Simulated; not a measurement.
# ZnNi: response to a displaced atom

Aim: deform ZnNi (atom 1 (Zn) moved by (0.069, 0.069, 0.069) Å) and compute stress, forces and field gradients with LAPW, PAW and all-electron datasets made for the crystal.

Method: DFT r²SCAN, scalar-relativistic.

**1. Starting point**

It takes space group P4/mmm (No. 123, tetragonal). The conventional cell has a = 2.697 Å, b = 2.697 Å, c = 3.182 Å, α = 90.00°, β = 90.00°, γ = 90.00°. Zn (site symmetry 4/mmm) is surrounded by 8 Ni at 2.48 Å and 4 Zn at 2.70 Å. Ni (site symmetry 4/mmm) is surrounded by 8 Zn at 2.48 Å and 4 Ni at 2.70 Å.

Structure file:

```cif
data_structure
_symmetry_space_group_name_H-M 'P4/mmm'
_symmetry_Int_Tables_number 123
_cell_length_a 2.6966
_cell_length_b 2.6966
_cell_length_c 3.1820
_cell_angle_alpha 90.000
_cell_angle_beta 90.000
_cell_angle_gamma 90.000
_cell_volume 23.14
loop_
_atom_site_label
_atom_site_type_symbol
_atom_site_symmetry_multiplicity
_atom_site_Wyckoff_symbol
_atom_site_fract_x
_atom_site_fract_y
_atom_site_fract_z
_atom_site_occupancy
Zn1 Zn 1 d 0.50000 0.50000 0.50000 1
Ni1 Ni 1 a 0.00000 0.00000 0.00000 1
```

The file gives the conventional cell by its symmetry; the runs use the cell typed in the input.

Atoms are numbered in the order of the input: Zn1, Ni2.

**2. After the deformation**

Space group P4/mmm before, Cm after.

**3. All-electron LAPW**

File input.yaml:

```yaml
crystal:
  lattice:
    - [2.6965751011, 0.0, 0.0]
    - [0.0, 2.6965751011, 0.0]
    - [0.0, 0.0, 3.18195338]
  atoms:
    - { symbol: Zn, position: [0.5256925906, 0.5256925906, 0.5217734177] }
    - { symbol: Ni, position: [0.0, 0.0, 0.0] }
kpoints:
  mp_grid: { grid: [12, 12, 10] }
scf:
  occupations: { method: fermi_dirac, width: 0.03 }
hamiltonian:
  xc: r2scan
  pseudopotentials: { kind: all_electron, lapw: { basis_error: 0.001 } }
output:
  forces: true
  stress: true
  eigenvalues: true
```

The log of the run, cut to the lines that bear on the results:

```text
LAPW: plane waves up to 9.606 Å⁻¹, error target 1.0e-3 eV per atom; small_component_spin mean_spin; Ni in spheres of 1.180 Å, 18 of its electrons in bands, Dirac shells []; Zn in spheres of 1.184 Å, 20 of its electrons in bands, Dirac shells []
[...]
Pseudopotentials: kind: all_electron
Pseudopotential: Zn, LAPW, valence charge 20, Koelling and Harmon's equation, gaussian nucleus
Pseudopotential: Ni, LAPW, valence charge 18, Koelling and Harmon's equation, gaussian nucleus
Functional definition: r2SCAN
[...]
Crystal: 2 atoms, lattice volume = 23.138 Å³
Basis set: ecut = 351.5449788724042 eV, 353 PW (Γ), exchange–correlation at level 3
Bands: 23, of which v1, the nominal top of the filled ones, is band 19 counted from 1 (18 counted from 0)
Symmetry: 2 space group operations
Space group: Cm (ITA 8), of the structure as read, at distance tolerance 2.8e-5 Å
k-points: 398 of 1440 (time reversal used)
[...]
SCF iter   1: F=—  HF=-90272.853367 eV  |F-HF|=—  |Δ(HF+E_count)|=         —  Δρ=8.46e-2  dr2=2.77e0  dr2_τ=8.37e0  ethr=7.28e-3  ⟨swp⟩=2.0  Hψ=58231  notcnv=0
[...]
the basis was enlarged: its passes take 1.1 MiB over the memory plan, 1 of 1 planned eigensolver slots
[...]
SCF iter  10: F=-90271.387186 eV  HF=-90271.387186 eV  |F-HF|=1.78e-8  |Δ(HF+E_count)|=   1.31e-8  Δρ=3.84e-6  dr2=2.42e-9  dr2_τ=1.71e-8  ethr=9.23e-11  ⟨swp⟩=3.0  Hψ=26797  notcnv=0
[...]
SCF converged after 10 iterations
Free energy (F): -90271.387186 eV
[...]
E sigma→0 (E₀):  -90271.386346 eV
Entropy (-TS):   -0.001682 eV (-0.841 meV/atom)
Fermi energy:    17.615096 eV
[...]
--- Forces (eV/Å), atoms counted from 1 ---
  atom   1  Zn    -0.42194218    -0.42194218    -0.56568300
  atom   2  Ni     0.42194220     0.42194220     0.56567826
[...]
--- Stress (GPa, compression-positive) ---
        0.546146       0.480080       0.844516
        0.480080       0.546146       0.844516
        0.844516       0.844516       1.744117
  P = ⅓ Tr σ = 0.9455 GPa (9.455 kbar)
--- Band table (eV; the first three rows and the last of 398) ---
  k-point 0: bands = ["-112.6949", "-89.0053", "-65.2205", "-65.2187", "-65.2061", "-47.9356", "-47.9082", "-47.9062", "6.7590", "9.4933", "9.5685", "10.4400", "10.4528", "10.6310", "15.1022", "15.2598", "16.5726", "16.5775", "16.7492", "21.5253", "27.7237", "27.7436", "27.8340"]
[...]
```

Run time: 1.9 min. Hardware: 1 thread, shared host.

This run gives: pressure 0.95 GPa; no gap; largest force 0.822 eV/Å.

**4. Frozen-core PAW**

input.yaml: that of step 3 with these lines changed.

```diff
@@ -14,3 +14,3 @@
   xc: r2scan
-  pseudopotentials: { kind: all_electron, lapw: { basis_error: 0.001 } }
+  pseudopotentials: { kind: paw }
 output:
@@ -19 +19,2 @@
   eigenvalues: true
+  efg: { contact_densities: true }
```

The log of the run, cut to the lines that bear on the results:

```text
[...]
Pseudopotentials: kind: paw
Pseudopotential: Zn, paw, valence charge 12, recommended cutoff 500 eV (meta_gga)
Pseudopotential: Ni, paw, valence charge 18, recommended cutoff 500 eV (meta_gga)
Functional definition: r2SCAN
[...]
Crystal: 2 atoms, lattice volume = 23.138 Å³
Basis set: ecut = 500 eV, 575 PW (Γ), exchange–correlation on 80×80×96 points (64 copies of the dense FFT grid, shifted against one another)
Bands: 19, of which v1, the nominal top of the filled ones, is band 15 counted from 1 (14 counted from 0)
Symmetry: 2 space group operations
Space group: Cm (ITA 8), of the structure as read, at distance tolerance 2.8e-5 Å
k-points: 398 of 1440 (time reversal used)
[...]
SCF iter   1: F=—  HF=-9171.364833 eV  |F-HF|=—  |Δ(HF+E_count)|=         —  Δρ=2.44e-2  dr2=7.35e-2  dr2_τ=4.40e-2  ethr=1.77e-3  ⟨swp⟩=5.8  Hψ=36900  notcnv=0
[...]
  atom   1  Zn    -0.42128383    -0.42128383    -0.56575084
  atom   2  Ni     0.42129213     0.42129213     0.56580081
[...]
--- Stress (GPa, compression-positive) ---
        0.611450       0.479555       0.841793
        0.479555       0.611450       0.841793
        0.841792       0.841792       1.768265
  P = ⅓ Tr σ = 0.9971 GPa (9.971 kbar)
--- PAW observables at the nuclei: V_zz in 10²¹ V/m², potentials from the cell's mean, atoms counted from 1 ---
  atom   1  Zn V_zz =    -1.250498   η = 0.0424   by run symmetry: allowed
            electrostatic potential = -3951.485811 V   contact ρ = 166464.098680 e/Å³
  atom   2  Ni V_zz =    +1.429032   η = 0.0205   by run symmetry: allowed
            electrostatic potential = -3575.802731 V   contact ρ = 130275.256509 e/Å³
--- Band table (eV; the first three rows and the last of 398) ---
  k-point 0: bands = ["-90.9126", "-49.8531", "-49.8250", "-49.8229", "4.8357", "7.5524", "7.6305", "8.4973", "8.5101", "8.6868", "13.1729", "13.3308", "14.6446", "14.6494", "14.8220", "19.6043", "25.7964", "25.8157", "25.9096"]
[...]
```

Wall time 28 s (1 thread, shared host).

Result: pressure 1.00 GPa; no gap; largest force 0.822 eV/Å; Vzz Zn1 -1.25 (η = 0.04), Ni2 1.43 (η = 0.02) (10²¹ V/m²).

**5. Datasets made for this crystal**

input.yaml: that of step 4 with these lines changed.

```diff
@@ -14,3 +14,3 @@
   xc: r2scan
-  pseudopotentials: { kind: paw }
+  pseudopotentials: { kind: all_electron, datasets: crystal }
 output:
```

The log of the run, cut to the lines that bear on the results:

```text
[...]
Pseudopotentials: kind: all_electron
Pseudopotential: Zn, paw, valence charge 20, recommended cutoff 360 eV (normal), Koelling and Harmon's equation, gaussian nucleus
Pseudopotential: Ni, paw, valence charge 18, recommended cutoff 360 eV (normal), Koelling and Harmon's equation, gaussian nucleus
Functional definition: r2SCAN
[...]
Crystal: 2 atoms, lattice volume = 23.138 Å³
Basis set: ecut = 360 eV, 361 PW (Γ), exchange–correlation on 72×72×81 points (27 copies of the dense FFT grid, shifted against one another)
Bands: 23, of which v1, the nominal top of the filled ones, is band 19 counted from 1 (18 counted from 0)
Symmetry: 2 space group operations
Space group: Cm (ITA 8), of the structure as read, at distance tolerance 2.8e-5 Å
k-points: 398 of 1440 (time reversal used)
[...]
  atom   2  Ni     0.42245048     0.42245048     0.56634178
[...]
--- Stress (GPa, compression-positive) ---
        0.494481       0.482412       0.849073
        0.482412       0.494481       0.849073
        0.849073       0.849073       1.702428
  P = ⅓ Tr σ = 0.8971 GPa (8.971 kbar)
--- PAW observables at the nuclei: V_zz in 10²¹ V/m², potentials from the cell's mean, atoms counted from 1 ---
  atom   1  Zn V_zz =    -1.266670   η = 0.0501   by run symmetry: allowed
            electrostatic potential = -3951.373222 V   contact ρ = 166434.010996 e/Å³
  atom   2  Ni V_zz =    +1.435793   η = 0.0223   by run symmetry: allowed
            electrostatic potential = -3575.994014 V   contact ρ = 130272.765430 e/Å³
--- Band table (eV; the first three rows and the last of 398) ---
  k-point 0: bands = ["-112.6948", "-89.0058", "-65.2203", "-65.2185", "-65.2062", "-47.9363", "-47.9087", "-47.9067", "6.7581", "9.4934", "9.5684", "10.4401", "10.4529", "10.6312", "15.1017", "15.2593", "16.5722", "16.5771", "16.7487", "21.5239", "27.7233"]
[...]
```

Run time: 2.8 min. Hardware: 1 thread, shared host.

Result: pressure 0.90 GPa; no gap; largest force 0.823 eV/Å; Vzz Zn1 -1.27 (η = 0.05), Ni2 1.44 (η = 0.02) (10²¹ V/m²).

**6. Stress and forces compared**

Stress (GPa, compression positive):

```csv
method,xx,yy,zz,yz,xz,xy
LAPW,0.55,0.55,1.74,0.84,0.84,0.48
PAW,0.61,0.61,1.77,0.84,0.84,0.48
crystal datasets,0.49,0.49,1.70,0.85,0.85,0.48
```

Forces (eV/Å):

```csv
atom,LAPW x,LAPW y,LAPW z,PAW x,PAW y,PAW z,crystal datasets x,crystal datasets y,crystal datasets z
Zn1,-0.422,-0.422,-0.566,-0.421,-0.421,-0.566,-0.422,-0.422,-0.566
Ni2,0.422,0.422,0.566,0.421,0.421,0.566,0.422,0.422,0.566
```

| method | pressure (GPa) | largest force (eV/Å) | Vzz Zn1 (10²¹ V/m²) | Vzz Ni2 (10²¹ V/m²) | SCF cycles | time |
| --- | --- | --- | --- | --- | --- | --- |
| LAPW | 0.95 | 0.822 | – | – | 10 | 1.9 min |
| PAW | 1.00 | 0.822 | -1.25 | 1.43 | 8 | 28 s |
| crystal datasets | 0.90 | 0.823 | -1.27 | 1.44 | 12 | 2.8 min |

**7. Results**

```
                                 quantity                                           value
                                 pressure  LAPW 0.95, PAW 1.00, crystal datasets 0.90 GPa
largest shear or deviatoric stress (LAPW)                                        0.84 GPa
              force on Zn1 along the move                                     -0.814 eV/Å
```

What this shows: PAW: stress within 0.07 GPa of LAPW, forces within 1 meV/Å. Crystal datasets: stress within 0.05 GPa of LAPW, forces within 1 meV/Å. Spin polarisation is left out here, though a magnetic state may lie well lower.
